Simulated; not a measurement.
**Ba2HN: stress in a strained cell**

Ba2HN is deformed so: equal xy, yz and zx engineering shear strains of +2 %. What stress and forces result, by LAPW, PAW and all-electron datasets made for the crystal?

Method: DFT PBEsol, scalar-relativistic.

## 1. The structure to begin with

It takes space group R-3m (No. 166, trigonal). The conventional cell has a = 4.026 Å, b = 4.026 Å, c = 20.493 Å, α = 90.00°, β = 90.00°, γ = 120.00°. Ba (site symmetry 3m) is surrounded by 3 N at 2.77 Å and 3 H at 3.01 Å. H (site symmetry -3m) is surrounded by 6 Ba at 3.01 Å. N (site symmetry -3m) has 6 Ba at 2.77 Å in its first shell of neighbours.

Coordinates:

```cif
data_structure
_symmetry_space_group_name_H-M 'P 1'
_symmetry_Int_Tables_number 1
_cell_length_a 7.2156
_cell_length_b 7.2156
_cell_length_c 7.2156
_cell_angle_alpha 32.398
_cell_angle_beta 32.398
_cell_angle_gamma 32.398
_cell_volume 95.89
loop_
_atom_site_label
_atom_site_type_symbol
_atom_site_fract_x
_atom_site_fract_y
_atom_site_fract_z
_atom_site_occupancy
Ba1 Ba 0.24004 0.24004 0.24004 1
Ba2 Ba 0.75996 0.75996 0.75996 1
H1 H 0.00000 0.00000 0.00000 1
N1 N 0.50000 0.50000 0.50000 1
```

Atoms are numbered in the order of the input: Ba1, Ba2, H3, N4.

## 2. After the deformation

Space group R-3m before, P-1 after.

## 3. All-electron LAPW

input.yaml

```yaml
crystal:
  lattice:
    - [2.0929324364, 1.2506463111, 6.8627520668]
    - [-1.9330683102, 1.2103863037, 6.8224920593]
    - [0.0450658738, -2.2561026148, 6.8077558738]
  atoms:
    - { symbol: Ba, position: [0.24004, 0.24004, 0.24004] }
    - { symbol: Ba, position: [0.75996, 0.75996, 0.75996] }
    - { symbol: H, position: [0.0, 0.0, 0.0] }
    - { symbol: "N", position: [0.5, 0.5, 0.5] }
kpoints:
  mp_grid: { grid: [9, 9, 9] }
  band_path:
    path:
      - [0.0, 0.0, 0.0]
      - [-0.5, -0.5, -0.5]
      - [0.5, 0.0, 0.0]
      - [0.0, 0.0, 0.0]
      - [0.0, 0.0, 0.5]
      - [0.0, -0.5, 0.0]
      - [0.0, 0.0, 0.0]
      - [0.5, 0.0, 0.5]
      - [-0.5, -0.5, 0.0]
    npoints: 5
scf:
  occupations: { method: fermi_dirac, width: 0.01 }
hamiltonian:
  xc: pbesol
  pseudopotentials: { kind: all_electron, lapw: { basis_error: 0.001 } }
output:
  forces: true
  stress: true
  eigenvalues: true
```

On the command line:

```bash
dft run input.yaml --threads 1 --pin off --max-ram 4096MiB --backend cpu --events-out ev --progress --plain --runs-dir out
```

What it wrote, cut to the lines that bear on the results:

```text
LAPW: plane waves up to 7.079 Å⁻¹, error target 1.0e-3 eV per atom; small_component_spin mean_spin; H in spheres of 1.468 Å, 1 of its electrons in bands, Dirac shells []; N in spheres of 1.275 Å, 5 of its electrons in bands, Dirac shells []; Ba in spheres of 1.468 Å, 28 of its electrons [...]
Pseudopotentials: kind: all_electron
Pseudopotential: Ba, LAPW, valence charge 28, Koelling and Harmon's equation, gaussian nucleus
Pseudopotential: H, LAPW, valence charge 1, Koelling and Harmon's equation, gaussian nucleus
Pseudopotential: N, LAPW, valence charge 5, Koelling and Harmon's equation, gaussian nucleus
Functional definition: PBEsol
[...]
Crystal: 4 atoms, lattice volume = 95.859 Å³
Basis set: ecut = 190.93795214129332 eV, 575 PW (Γ), FFT grids on a1−a2, a2−a3, a3, exchange–correlation at level 2
Bands: 38, of which v1, the nominal top of the filled ones, is band 31 counted from 1 (30 counted from 0)
Symmetry: 2 space group operations
Space group: P-1 (ITA 2), of the structure as read, at distance tolerance 4.6e-5 Å
k-points: 365 of 729
[...]
SCF iter   1: F=—  HF=-444078.193629 eV  |F-HF|=—  |Δ(HF+E_count)|=         —  Δρ=6.44e-2  dr2=1.16e1  ethr=1.86e-2  ⟨swp⟩=2.0  Hψ=93975  notcnv=0
[...]
the basis was enlarged: its passes take 21.4 MiB over the memory plan, 1 of 1 planned eigensolver slots
[...]
SCF iter  14: F=-444073.301307 eV  HF=-444073.301307 eV  |F-HF|=7.92e-9  |Δ(HF+E_count)|=   8.50e-9  Δρ=3.68e-6  dr2=2.87e-8  ethr=5.27e-10  ⟨swp⟩=3.0  Hψ=45943  notcnv=0
[...]
NSCF: frozen V_eff on 41 k-points
SCF converged after 14 iterations
Free energy (F): -444073.301307 eV
[...]
E sigma→0 (E₀):  -444073.301307 eV
Fermi energy:    10.596124 eV
[...]
--- Forces (eV/Å), atoms counted from 1 ---
  atom   1  Ba    -0.02221917    -0.03938591    -0.20755658
  atom   2  Ba     0.02221917     0.03938591     0.20755658
  atom   3  H      0.00000000     0.00000000     0.00000000
  atom   4  N      0.00000000     0.00000000     0.00000000
[...]
--- Stress (GPa, compression-positive) ---
       -1.957267      -0.456685      -0.537528
       -0.456685      -1.961529      -0.536482
       -0.537528      -0.536482      -1.475179
  P = ⅓ Tr σ = -1.7980 GPa (-17.980 kbar)
--- Band table (eV; the first three rows and the last of 365) ---
[...]
```

Wall time 3.1 min (1 thread of Intel Xeon Platinum 8488C (Sapphire Rapids), shared host); peak memory 1.9 GiB.


## 4. PAW with frozen cores

input.yaml

```yaml
crystal:
  lattice:
    - [2.0929324364, 1.2506463111, 6.8627520668]
    - [-1.9330683102, 1.2103863037, 6.8224920593]
    - [0.0450658738, -2.2561026148, 6.8077558738]
  atoms:
    - { symbol: Ba, position: [0.24004, 0.24004, 0.24004] }
    - { symbol: Ba, position: [0.75996, 0.75996, 0.75996] }
    - { symbol: H, position: [0.0, 0.0, 0.0] }
    - { symbol: "N", position: [0.5, 0.5, 0.5] }
kpoints:
  mp_grid: { grid: [9, 9, 9] }
scf:
  occupations: { method: fermi_dirac, width: 0.01 }
hamiltonian:
  xc: pbesol
  pseudopotentials: { kind: paw }
output:
  forces: true
  stress: true
  eigenvalues: true
  efg: { contact_densities: true }
```

On the command line:

```bash
dft run input.yaml --threads 1 --pin off --max-ram 4096MiB --backend cpu --events-out ev --progress --plain --runs-dir out
```

What it wrote, cut to the lines that bear on the results:

```text
[...]
Ba: output.efg is read without spin–orbit coupling, which moves field gradients at and beside such atoms by some per cent and up to a factor of two; PAW files take it under magnetization.noncollinear and magnetization.spin_orbit
[...]
Pseudopotentials: kind: paw
Pseudopotential: Ba, paw, valence charge 10, recommended cutoff 420 eV (normal)
Pseudopotential: H, paw, valence charge 1, recommended cutoff 420 eV (normal)
Pseudopotential: N, paw, valence charge 5, recommended cutoff 420 eV (normal)
Functional definition: PBEsol
[...]
Crystal: 4 atoms, lattice volume = 95.859 Å³
Basis set: ecut = 420 eV, 1865 PW (Γ), FFT grids on a1−a2, a2−a3, a3, exchange–correlation on 54×54×96 points (8 copies of the dense FFT grid, shifted against one another)
Bands: 17, of which v1, the nominal top of the filled ones, is band 13 counted from 1 (12 counted from 0)
Symmetry: 2 space group operations
[...]
  P = ⅓ Tr σ = -1.8055 GPa (-18.055 kbar)
--- PAW observables at the nuclei: V_zz in 10²¹ V/m², potentials from the cell's mean, atoms counted from 1 ---
  atom   1  Ba V_zz =    +4.136373   η = 0.5758   by run symmetry: allowed
            electrostatic potential = -9623.478151 V   contact ρ = 2062654.974630 e/Å³
  atom   2  Ba V_zz =    +4.136373   η = 0.5758   by run symmetry: allowed
            electrostatic potential = -9623.478151 V   contact ρ = 2062654.974630 e/Å³
  atom   3  H  V_zz =    +0.032318   η = 0.6393   by run symmetry: allowed
            electrostatic potential = -44.862283 V   contact ρ = 2.491093 e/Å³
  atom   4  N  V_zz =    +0.865603   η = 0.2790   by run symmetry: allowed
            electrostatic potential = -517.215148 V   contact ρ = 1407.309890 e/Å³
--- Band table (eV; the first three rows and the last of 365) ---
  k-point 0: bands = ["-19.2603", "-19.0833", "-5.7669", "-4.0706", "-3.9999", "-3.9476", "-3.9110", "-3.8989", "-2.2710", "4.7393", "6.0822", "6.9184", "6.9853", "10.7177", "10.8494", "11.1179", "11.2576"]
[...]
```

Wall time 23 s (1 thread of Intel Xeon Platinum 8488C (Sapphire Rapids), shared host); peak memory 0.79 GiB.

This run gives: pressure -1.81 GPa; gap on the k mesh 1.02 eV (an odd mesh misses the zone boundary); largest force 0.214 eV/Å; Vzz Ba1 4.14 (η = 0.58), H3 0.03 (η = 0.64), N4 0.87 (η = 0.28) (10²¹ V/m²).

## 5. Datasets made for this crystal

Edit input.yaml of step 4 so:

```diff
@@ -16,3 +16,3 @@
   xc: pbesol
-  pseudopotentials: { kind: paw }
+  pseudopotentials: { kind: all_electron, datasets: crystal }
 output:
```

On the command line:

```bash
dft run input.yaml --threads 1 --pin off --max-ram 4096MiB --backend cpu --events-out ev --progress --plain --runs-dir out
```

What it wrote:

```text
basis.fft_grid_basis auto: the FFT boxes are laid along the combinations [[1, -1, 0], [0, 1, -1], [0, 0, 1]] of the cell's own vectors, 4.026, 3.991 and 7.172 Å long. The dense box has 24×24×40 points. Along the cell's own vectors, as sized, it would have 40×40×40, 2.78 times as many. basis.fft_grid_basis: typed keeps the cell's own vectors: state it where this run's energies or levels are differenced outside the engine with another run's, or held beside a run that keeps those vectors.
hamiltonian.pseudopotentials.datasets: crystal makes datasets for this crystal and solves the spheres of its atoms anew in each pass: cutoff 280.0 eV, the density's 1120.0 eV; for an error of 0.50 meV an atom under PBE, 2.0 meV for the cell; an energy difference from a run of another recipe may be off by several times the error for the cell, under r2SCAN by more, where some 0.1 meV an atom stays at smaller errors; H in spheres of 1.376 Å, 1 of its electrons in bands; N in spheres of 1.365 Å, 5 of its electrons in bands; Ba in spheres of 1.376 Å, 10 of its electrons in bands
Ba: output.efg is read without spin–orbit coupling, which moves field gradients at and beside such atoms by some per cent and up to a factor of two; PAW files take it under magnetization.noncollinear and magnetization.spin_orbit
Engine: dft
Pseudopotentials: kind: all_electron
Pseudopotential: Ba, paw, valence charge 10, recommended cutoff 280 eV (normal), Koelling and Harmon's equation, gaussian nucleus
Pseudopotential: H, paw, valence charge 1, recommended cutoff 280 eV (normal), Koelling and Harmon's equation, gaussian nucleus
Pseudopotential: N, paw, valence charge 5, recommended cutoff 280 eV (normal), Koelling and Harmon's equation, gaussian nucleus
Functional definition: PBEsol
  exchange = pbesol_x
  correlation = pbesol_c
Crystal: 4 atoms, lattice volume = 95.859 Å³
Basis set: ecut = 280 eV, 1047 PW (Γ), FFT grids on a1−a2, a2−a3, a3, exchange–correlation on 48×48×80 points (8 copies of the dense FFT grid, shifted against one another)
Bands: 17, of which v1, the nominal top of the filled ones, is band 13 counted from 1 (12 counted from 0)
Symmetry: 2 space group operations
Space group: P-1 (ITA 2), of the structure as read, at distance tolerance 4.6e-5 Å
k-points: 365 of 729
Non-local potential: Ba, projectors of the file, l = 0: 2, l = 1: 2, l = 2: 2, l = 3: 2
Non-local potential: H, projectors of the file, l = 0: 2, l = 1: 1
Non-local potential: N, projectors of the file, l = 0: 2, l = 1: 2
PAW form: soft (Blöchl's): semilocal exchange-correlation on the pseudo side does not see the compensation charge
PAW one-centre angular grid: Ba, 194 points (default); XC on its mesh's 1851 points in the sphere
PAW one-centre angular grid: H, 110 points (default); XC on its mesh's 2265 points in the sphere
PAW one-centre angular grid: N, 110 points (default); XC on its mesh's 2059 points in the sphere
Initial density: superposition of atomic densities (neutral atoms: chi_scale 0, normalization atom)
Initial wavefunctions: pseudopotential atomic-orbital guess
Functional: x = pbesol(κ = 0.804, μ = 0.12345679012345678), c = pbesol(β = 0.046)
iter 1 solved again at ethr=8.09e-2 eV; its pass at ethr=1.00e-1 eV (dr2=2.10e1 eV) is discarded
SCF iter   1: F=—  HF=-444077.960073 eV  |F-HF|=—  |Δ(HF+E_count)|=         —  Δρ=1.02e-1  dr2=2.11e1  ethr=8.09e-2  ⟨swp⟩=2.1  Hψ=35347  notcnv=0
preconditioner: auto → Resta (q_TF=auto, 2.195 Å⁻¹)  ε∞=3.2  [insulator: Δε(μ)=2.870 eV  Ē_g=11.877 eV  σ=0.010 eV  W_gap=1.00  n_scr=18 (ndim 8)  ℏωp=17.8 eV  f_vac=0.000  D(μ)=0.00/eV (n_scr^D=0)  ε∞_Penn≈3.2]
SCF iter   2: F=—  HF=-444074.414453 eV  |F-HF|=—  |Δ(HF+E_count)|=    3.55e0  Δρ=6.75e-2  dr2=4.39e0  ethr=8.09e-2  ⟨swp⟩=4.2  Hψ=16736  notcnv=0  defer=33
SCF iter   3: F=—  HF=-444073.483087 eV  |F-HF|=—  |Δ(HF+E_count)|=   9.31e-1  Δρ=1.90e-2  dr2=8.84e-1  ethr=1.69e-2  ⟨swp⟩=4.0  Hψ=15810  notcnv=0  defer=11
SCF iter   4: F=—  HF=-444073.331897 eV  |F-HF|=—  |Δ(HF+E_count)|=   1.51e-1  Δρ=1.19e-2  dr2=2.57e-1  ethr=3.40e-3  ⟨swp⟩=4.5  Hψ=16308  notcnv=0  defer=120
SCF iter   5: F=—  HF=-444073.303548 eV  |F-HF|=—  |Δ(HF+E_count)|=   2.83e-2  Δρ=5.40e-3  dr2=5.26e-2  ethr=9.90e-4  ⟨swp⟩=3.2  Hψ=15110  notcnv=0  defer=83
SCF iter   6: F=—  HF=-444073.302148 eV  |F-HF|=—  |Δ(HF+E_count)|=   1.40e-3  Δρ=1.49e-3  dr2=5.36e-3  ethr=2.02e-4  ⟨swp⟩=4.4  Hψ=17250  notcnv=0  defer=115
SCF iter   7: F=—  HF=-444073.302235 eV  |F-HF|=—  |Δ(HF+E_count)|=   8.79e-5  Δρ=8.41e-4  dr2=1.72e-3  ethr=2.06e-5  ⟨swp⟩=3.8  Hψ=15826  notcnv=0  defer=170
SCF iter   8: F=—  HF=-444073.302105 eV  |F-HF|=—  |Δ(HF+E_count)|=   1.30e-4  Δρ=2.88e-4  dr2=1.87e-4  ethr=6.61e-6  ⟨swp⟩=3.7  Hψ=14223  notcnv=0  defer=169
iter 9 solved again at ethr=4.43e-8 eV; its pass at ethr=7.18e-7 eV (dr2=1.15e-5 eV) is discarded
SCF iter   9: F=—  HF=-444073.302121 eV  |F-HF|=—  |Δ(HF+E_count)|=   1.56e-5  Δρ=8.52e-5  dr2=1.10e-5  ethr=4.43e-8  ⟨swp⟩=4.2  Hψ=31650  notcnv=0  defer=91
SCF iter  10: F=—  HF=-444073.302119 eV  |F-HF|=—  |Δ(HF+E_count)|=   1.79e-6  Δρ=2.39e-5  dr2=1.05e-6  ethr=4.25e-8  ⟨swp⟩=4.2  Hψ=13767  notcnv=0  defer=83
SCF iter  11: F=-444073.302119 eV  HF=-444073.302119 eV  |F-HF|=5.91e-8  |Δ(HF+E_count)|=   3.35e-7  Δρ=7.42e-6  dr2=8.33e-8  ethr=4.03e-9  ⟨swp⟩=3.2  Hψ=13347  notcnv=0  defer=55
SCF 1 converged in 11 iterations: F = -444073.302124 eV  dr2 = 8.33e-8
  Residual-converged pass: ⟨swp⟩=8.1  Hψ=32750  notcnv=0  max |occ|·‖R‖ = 6.6e-6 eV (tolerance 6.7e-6 eV)  dr2=5.93e-8  dr2_onsite=3.79e-8  max |Δocc| = 0.0e0
SCF converged after 11 iterations
Free energy (F): -444073.302124 eV
Harris-Foulkes:  -444073.302124 eV  (|F-HF|=5.91e-8)
Internal energy: -444073.302124 eV  (E = F + TS)
E sigma→0 (E₀):  -444073.302124 eV
Past the cutoff: the bands carry plane waves up to 1.75 times it, of which those up to 1.5 times it add -0.000085 eV an atom, each by itself; the spheres take 0.000026 eV an atom off the energy for waves past 1.75 times it
By the cutoff:   a pressure is off by up to 0.004 GPa (1.2 times the spheres' own share and the shells' term, over an atom's volume, and 0.004 GPa: a bound that held against runs at twice the plane waves)
Past the cutoffs: a stress includes 0.0004 GPa for waves and charges beyond them, in addition to the slope of what the spheres take
In the spheres:  the bands' charges fall short by 1.3e-6 e at most (sound up to 1e-3)
Fermi energy:    10.596085 eV
--- Per-component energies (eV) ---
  The terms above E_closure are by the made datasets' own strengths, without shells solved beside the bands.
--- Forces (eV/Å), atoms counted from 1 ---
  atom   1  Ba    -0.02220407    -0.03937291    -0.20764530
  atom   2  Ba     0.02220407     0.03937291     0.20764530
  atom   3  H      0.00000000     0.00000000     0.00000000
  atom   4  N      0.00000000     0.00000000     0.00000000
  max |Σ_I F_I| component: 0.00e0 eV/Å
--- Stress (GPa, compression-positive) ---
       -1.959033      -0.456717      -0.537581
       -0.456717      -1.963249      -0.536483
       -0.537581      -0.536483      -1.477012
  P = ⅓ Tr σ = -1.7998 GPa (-17.998 kbar)
--- PAW observables at the nuclei: V_zz in 10²¹ V/m², potentials from the cell's mean, atoms counted from 1 ---
  atom   1  Ba V_zz =    +4.157767   η = 0.5759   by run symmetry: allowed
            electrostatic potential = -9621.132482 V   contact ρ = 2062272.341383 e/Å³
  atom   2  Ba V_zz =    +4.157767   η = 0.5759   by run symmetry: allowed
            electrostatic potential = -9621.132482 V   contact ρ = 2062272.341383 e/Å³
  atom   3  H  V_zz =    +0.032161   η = 0.6445   by run symmetry: allowed
            electrostatic potential = -44.878905 V   contact ρ = 2.495064 e/Å³
  atom   4  N  V_zz =    +0.862258   η = 0.2794   by run symmetry: allowed
            electrostatic potential = -516.484168 V   contact ρ = 1407.565506 e/Å³
--- Band table (eV; the first three rows and the last of 365) ---
  k-point 0: bands = ["-16.8296", "-16.6526", "-3.3352", "-1.6399", "-1.5695", "-1.5166", "-1.4802", "-1.4682", "0.1611", "7.1717", "8.5133", "9.3494", "9.4163", "13.1495", "13.2812"]
  k-point 1: bands = ["-16.8119", "-16.6448", "-3.2921", "-1.7610", "-1.6816", "-1.6402", "-1.5145", "-1.4914", "0.2728", "7.1470", "8.7156", "9.4440", "9.5553", "12.7342", "13.3410"]
  k-point 2: bands = ["-16.7652", "-16.6263", "-3.2141", "-2.1415", "-1.9470", "-1.7499", "-1.5633", "-1.5399", "0.3887", "7.2618", "9.1006", "9.5818", "9.6890", "12.1902", "12.8251"]
  k-point 364: bands = ["-16.6585", "-16.6198", "-3.3587", "-2.5612", "-2.0001", "-1.8587", "-1.8033", "-1.6029", "0.2781", "7.5840", "9.2202", "9.7107", "9.9480", "11.4527", "12.2769"]
```

Run time: 91 s. Hardware: 1 thread of Intel Xeon Platinum 8488C (Sapphire Rapids), shared host; peak memory 2.1 GiB.

Read from it: pressure -1.80 GPa; gap on the k mesh 1.02 eV (an odd mesh misses the zone boundary); largest force 0.213 eV/Å; Vzz Ba1 4.16 (η = 0.58), H3 0.03 (η = 0.64), N4 0.86 (η = 0.28) (10²¹ V/m²).

## 6. Stress and forces compared

Stress (GPa, compression positive):

```
          method     xx     yy     zz     yz     xz     xy
            LAPW  -1.96  -1.96  -1.48  -0.54  -0.54  -0.46
             PAW  -1.96  -1.97  -1.48  -0.54  -0.54  -0.46
crystal datasets  -1.96  -1.96  -1.48  -0.54  -0.54  -0.46
```

Forces (eV/Å):

```
atom  LAPW x  LAPW y  LAPW z   PAW x   PAW y   PAW z  crystal datasets x  crystal datasets y  crystal datasets z
 Ba1  -0.022  -0.039  -0.208  -0.022  -0.039  -0.209              -0.022              -0.039              -0.208
 Ba2   0.022   0.039   0.208   0.022   0.039   0.209               0.022               0.039               0.208
  H3   0.000   0.000   0.000   0.000   0.000   0.000               0.000               0.000               0.000
  N4   0.000   0.000   0.000   0.000   0.000   0.000               0.000               0.000               0.000
```

| method | pressure (GPa) | gap on the k mesh (eV) | largest force (eV/Å) | Vzz Ba1 (10²¹ V/m²) | Vzz H3 (10²¹ V/m²) | Vzz N4 (10²¹ V/m²) | SCF cycles, by the record's count |
| --- | --- | --- | --- | --- | --- | --- | --- |
| LAPW | -1.80 | 1.02 | 0.212 | – | – | – | 14 |
| PAW | -1.81 | 1.02 | 0.214 | 4.14 | 0.03 | 0.87 | 7 |
| crystal datasets | -1.80 | 1.02 | 0.213 | 4.16 | 0.03 | 0.86 | 11 |

## 7. Outcome

| quantity | value |
| --- | --- |
| pressure | LAPW -1.80, PAW -1.81, crystal datasets -1.80 GPa |
| largest shear or deviatoric stress (LAPW) | 0.54 GPa |

What this shows: The largest part of the stress beyond the pressure is 0.54 GPa in size; the atoms are carried along and not relaxed. No run of the undeformed cell stands beside it, so pressure and stress hold what the given cell had before the change, as far as its symmetry allows. PAW: stress within 0.01 GPa of LAPW, forces within 2 meV/Å. Crystal datasets: stress within 0.01 GPa of LAPW, forces within 1 meV/Å. Spin-orbit coupling is left out, though the cell holds Ba; in elements this heavy it can shift bands and gaps by tenths of an eV.

These are semilocal Kohn-Sham gaps, which aren't the measured quantity. Such gaps usually fall short of the measured ones.
